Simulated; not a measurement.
**InGa2N3: a In vacancy**

What does a In vacancy do to the electrons of InGa2N3? The defect is relaxed in a supercell and its densities are compared with the perfect crystal's.

Program: an electronic-structure code. Level of theory: DFT PBE, scalar-relativistic, plane waves, PAW. These are calculated values, not measurements.

## Step 1: The starting structure

Symmetry: Cmc2_1, No. 36, orthorhombic system. Conventional cell: a = 10.009 Å, b = 5.773 Å, c = 5.390 Å, α = 90.00°, β = 90.00°, γ = 90.00°. In (site symmetry m) is surrounded by 4 N at 2.18 to 2.19 Å. Around Ga (site symmetry 1) lie 4 N at 1.97 to 1.98 Å. Around N (site symmetry 1) lie 3 Ga at 1.97 to 1.98 Å and 1 In at 2.18 Å. N (site symmetry m) is surrounded by 2 Ga at 1.97 Å and 2 In at 2.18 to 2.19 Å.

Coordinates:

```
CELL_PARAMETERS angstrom
5.00434 2.88652 5.39030
5.00434 -2.88652 -5.39030
-5.00434 8.65956 -5.39030
ATOMIC_POSITIONS crystal
In 0.83479 0.00515 0.83994
In 0.08479 0.50515 0.58994
In 0.33479 0.00515 0.33994
In 0.58479 0.50515 0.08994
In 0.53506 0.25515 0.79021
In 0.03506 0.25515 0.29021
In 0.78506 0.75515 0.54021
In 0.28506 0.75515 0.04021
Ga 0.75031 0.17418 0.58355
Ga 0.50030 0.67418 0.83355
Ga 0.25030 0.17418 0.08355
Ga 0.00030 0.67418 0.33355
Ga 0.15936 0.33324 0.83355
Ga 0.40937 0.83324 0.58355
Ga 0.65937 0.33324 0.33355
Ga 0.90936 0.83324 0.08355
Ga 0.87098 0.58324 0.79517
Ga 0.12098 0.08324 0.54517
Ga 0.37098 0.58324 0.29517
Ga 0.62098 0.08324 0.04517
Ga 0.21192 0.92418 0.79517
Ga 0.46192 0.42418 0.54517
Ga 0.71192 0.92418 0.29517
Ga 0.96192 0.42418 0.04517
N 0.34669 0.00081 0.98699
N 0.84669 0.00081 0.48699
N 0.59669 0.50081 0.73699
N 0.09669 0.50081 0.23699
N 0.98618 0.64031 0.98699
N 0.23618 0.14031 0.73699
N 0.48618 0.64031 0.48699
N 0.73618 0.14031 0.23699
N 0.95776 0.39031 0.70857
N 0.70775 0.89031 0.95857
N 0.45775 0.39031 0.20857
N 0.20775 0.89031 0.45857
N 0.06826 0.25081 0.95857
N 0.31826 0.75081 0.70857
N 0.56826 0.25081 0.45857
N 0.81826 0.75081 0.20857
N 0.69513 0.30231 0.99743
N 0.19513 0.30231 0.49743
N 0.94513 0.80231 0.74743
N 0.44512 0.80231 0.24743
N 0.62757 0.05231 0.67988
N 0.37757 0.55231 0.92988
N 0.12757 0.05231 0.17988
N 0.87757 0.55231 0.42988
```

The runs take a perfect supercell of 48 atoms; the defect goes to fractional position (0.835, 0.005, 0.840).

## Step 2: The perfect supercell

input.yaml

```yaml
crystal:
  lattice:
    - [5.004341, 2.886521, 5.390303]
    - [5.004341, -2.886521, -5.390303]
    - [-5.004341, 8.659562, -5.390303]
  atoms:
    - { symbol: In, position: [0.834792, 0.005152, 0.839943] }
    - { symbol: In, position: [0.084791, 0.505152, 0.589944] }
    - { symbol: In, position: [0.334791, 0.005152, 0.339944] }
    - { symbol: In, position: [0.584791, 0.505152, 0.089944] }
    - { symbol: In, position: [0.535057, 0.255152, 0.790208] }
    - { symbol: In, position: [0.035057, 0.255152, 0.290208] }
    - { symbol: In, position: [0.785057, 0.755152, 0.540208] }
    - { symbol: In, position: [0.285057, 0.755152, 0.040208] }
    - { symbol: Ga, position: [0.750306, 0.174183, 0.583547] }
    - { symbol: Ga, position: [0.500305, 0.674182, 0.833547] }
    - { symbol: Ga, position: [0.250305, 0.174182, 0.083547] }
    - { symbol: Ga, position: [0.000305, 0.674182, 0.333547] }
    - { symbol: Ga, position: [0.159365, 0.333242, 0.833547] }
    - { symbol: Ga, position: [0.409366, 0.833243, 0.583547] }
    - { symbol: Ga, position: [0.659366, 0.333243, 0.333547] }
    - { symbol: Ga, position: [0.909365, 0.833242, 0.083547] }
    - { symbol: Ga, position: [0.870982, 0.583242, 0.795165] }
    - { symbol: Ga, position: [0.120983, 0.083242, 0.545165] }
    - { symbol: Ga, position: [0.370983, 0.583243, 0.295165] }
    - { symbol: Ga, position: [0.620984, 0.083243, 0.045165] }
    - { symbol: Ga, position: [0.211922, 0.924182, 0.795165] }
    - { symbol: Ga, position: [0.461923, 0.424182, 0.545165] }
    - { symbol: Ga, position: [0.711923, 0.924182, 0.295165] }
    - { symbol: Ga, position: [0.961923, 0.424182, 0.045165] }
    - { symbol: "N", position: [0.346685, 0.00081, 0.986993] }
    - { symbol: "N", position: [0.846686, 0.000811, 0.486993] }
    - { symbol: "N", position: [0.596686, 0.500811, 0.736993] }
    - { symbol: "N", position: [0.096686, 0.500811, 0.236993] }
    - { symbol: "N", position: [0.986181, 0.640306, 0.986993] }
    - { symbol: "N", position: [0.236181, 0.140306, 0.736993] }
    - { symbol: "N", position: [0.486182, 0.640306, 0.486993] }
    - { symbol: "N", position: [0.736181, 0.140306, 0.236993] }
    - { symbol: "N", position: [0.957755, 0.390307, 0.708566] }
    - { symbol: "N", position: [0.707754, 0.890306, 0.958566] }
    - { symbol: "N", position: [0.457755, 0.390306, 0.208566] }
    - { symbol: "N", position: [0.207754, 0.890306, 0.458566] }
    - { symbol: "N", position: [0.068259, 0.250811, 0.958566] }
    - { symbol: "N", position: [0.318258, 0.75081, 0.708566] }
    - { symbol: "N", position: [0.568259, 0.250811, 0.458566] }
    - { symbol: "N", position: [0.818259, 0.75081, 0.208566] }
    - { symbol: "N", position: [0.695126, 0.302306, 0.99743] }
    - { symbol: "N", position: [0.195126, 0.302306, 0.49743] }
    - { symbol: "N", position: [0.945126, 0.802306, 0.74743] }
    - { symbol: "N", position: [0.445125, 0.802306, 0.24743] }
    - { symbol: "N", position: [0.62757, 0.052306, 0.679875] }
    - { symbol: "N", position: [0.377571, 0.552306, 0.929875] }
    - { symbol: "N", position: [0.12757, 0.052306, 0.179875] }
    - { symbol: "N", position: [0.877571, 0.552306, 0.429875] }
basis:
  ecutwfc: 420
  fft_grid_basis: typed
kpoints:
  mp_grid: { grid: [2, 2, 2] }
hamiltonian:
  xc: pbe
  pseudopotentials: { kind: paw }
scf:
  occupations: { method: gaussian, width: 0.05 }
output:
  forces: true
  stress: false
  eigenvalues: true
  bader: false
  write_density: true
  volumetric_format: npy
```

On the command line:

```bash
dft run input.yaml --threads 8 --pin off --max-ram 16384MiB --backend cpu --events-out ev --progress --plain --runs-dir out
```

Output (excerpt; [...] marks lines left out):

```text
Warning: the atoms were moved onto the symmetric positions of the space group found under crystal.symmetry.tolerance 1.0e-5 (fractional; no operation is sought that the atoms, as they stand in a round, miss by more than twice it, and no atom is moved by as much as it), and the run uses [...]
Warning: RAYON_NUM_THREADS=8 ignored (pool sized by the plan → 8); use --threads N
[...]
Pseudopotentials: kind: paw
Pseudopotential: In, paw, valence charge 13, recommended cutoff 420 eV (normal), In.paw
Pseudopotential: Ga, paw, valence charge 13, recommended cutoff 420 eV (normal), Ga.paw
Pseudopotential: N, paw, valence charge 5, recommended cutoff 420 eV (normal), N.paw
Functional definition: PBE
[...]
Crystal: 48 atoms, lattice volume = 622.909 Å³
[...]
SCF iter   1: F=—  HF=-114538.974429 eV  |F-HF|=—  |Δ(HF+E_count)|=         —  Δρ=1.65e-3  dr2=1.30e-2  ethr=1.77e-3  ⟨swp⟩=6.2  Hψ=5848  notcnv=0  defer=2
[...]
SCF iter   7: F=-114538.977252 eV  HF=-114538.977252 eV  |F-HF|=5.65e-9  |Δ(HF+E_count)|=   2.81e-7  Δρ=1.45e-6  dr2=1.53e-8  ethr=2.31e-11  ⟨swp⟩=8.8  Hψ=5736  notcnv=0
[...]
SCF converged after 7 iterations
Free energy (F): -114538.977252 eV
[...]
E sigma→0 (E₀):  -114538.977252 eV
Fermi energy:    9.802340 eV
[...]
--- Forces (eV/Å), atoms counted from 1 ---
  atom   1  In    -0.00000000     0.00202005     0.00173523
  atom   2  In    -0.00000000     0.00202005     0.00173523
  atom   3  In    -0.00000000     0.00202005     0.00173523
  atom   4  In     0.00000000     0.00202005     0.00173523
  atom   5  In    -0.00000000    -0.00255529     0.00163891
  atom   6  In     0.00000000    -0.00255529     0.00163891
  atom   7  In    -0.00000000    -0.00255529     0.00163891
  atom   8  In    -0.00000000    -0.00255529     0.00163891
[...]
--- Band table (eV; the first three rows and the last of 6) ---
[...]
```

It took 9.3 s on 8 threads of Arm Neoverse V2, shared host; peak memory 4.4 GiB.

## Step 3: Relaxing the defect cell

Atoms within 3.2 Å of the site are nudged at random by about 0.03 Å and given small starting moments, so that symmetry and spin can break.

Changes to input.yaml since step 2:

```diff
@@ -6,3 +6,2 @@
   atoms:
-    - { symbol: In, position: [0.834792, 0.005152, 0.839943] }
     - { symbol: In, position: [0.084791, 0.505152, 0.589944] }
@@ -39,6 +38,6 @@
     - { symbol: "N", position: [0.957755, 0.390307, 0.708566] }
-    - { symbol: "N", position: [0.707754, 0.890306, 0.958566] }
+    - { symbol: "N", position: [0.7077910324, 0.8866026876, 0.9602785815], spin: 0.5 }
     - { symbol: "N", position: [0.457755, 0.390306, 0.208566] }
     - { symbol: "N", position: [0.207754, 0.890306, 0.458566] }
-    - { symbol: "N", position: [0.068259, 0.250811, 0.958566] }
+    - { symbol: "N", position: [0.0708151947, 0.2555458699, 0.9588269566], spin: 0.5 }
     - { symbol: "N", position: [0.318258, 0.75081, 0.708566] }
@@ -48,5 +47,5 @@
     - { symbol: "N", position: [0.195126, 0.302306, 0.49743] }
-    - { symbol: "N", position: [0.945126, 0.802306, 0.74743] }
+    - { symbol: "N", position: [0.9407057205, 0.7964709315, 0.744498453], spin: 0.5 }
     - { symbol: "N", position: [0.445125, 0.802306, 0.24743] }
-    - { symbol: "N", position: [0.62757, 0.052306, 0.679875] }
+    - { symbol: "N", position: [0.6312070602, 0.0590941988, 0.6801294634], spin: 0.5 }
     - { symbol: "N", position: [0.377571, 0.552306, 0.929875] }
@@ -54,2 +53,4 @@
     - { symbol: "N", position: [0.877571, 0.552306, 0.429875] }
+magnetization:
+  spin_polarized: true
 basis:
@@ -67,5 +68,10 @@
   stress: false
-  eigenvalues: true
+  eigenvalues: false
   bader: false
-  write_density: true
+  write_density: false
   volumetric_format: npy
+  populations: true
+relax:
+  adjacent_minimum: "off"
+  max_steps: 30
+  f_tol: 0.05
```

On the command line:

```bash
dft run input.yaml --threads 8 --pin off --max-ram 16384MiB --backend cpu --events-out ev --progress --plain --runs-dir out
```

Output (excerpt; [...] marks lines left out):

```text
settings of this run that can trade accuracy for cost: output.eigenvalues: false. Do not mix this run's numbers with those of runs without the same settings; the input reference describes each key
Warning: RAYON_NUM_THREADS=8 ignored (pool sized by the plan → 8); use --threads N
[...]
[... 2 set-up lines as earlier in the session ...]
[...]
    38      N      5.7447     0.0666
    39      N      5.7698     0.0477
    40      N      5.7841     0.0058
    41      N      5.6323     0.5979
    42      N      5.7854     0.0044
    43      N      5.6246     0.6310
    44      N      5.7765     0.0918
    45      N      5.7861     0.0090
    46      N      5.7792     0.0582
  spilling = 0.002207 (of n_electrons = 419.000000)
settings of this run that can trade accuracy for cost: output.eigenvalues: false. Do not mix this run's numbers with those of runs without the same settings; the input reference describes each key
```

Wall time 1.7 min (8 threads of Arm Neoverse V2, shared host); peak memory 6.1 GiB.

```tsv
step	energy from step 1 (eV)	largest force component (eV/Å)
1	0.000	0.965
2	-0.355	0.373
3	-0.429	0.068
4	-0.432	0.021
```

(Part 1 of 4 ends here.)
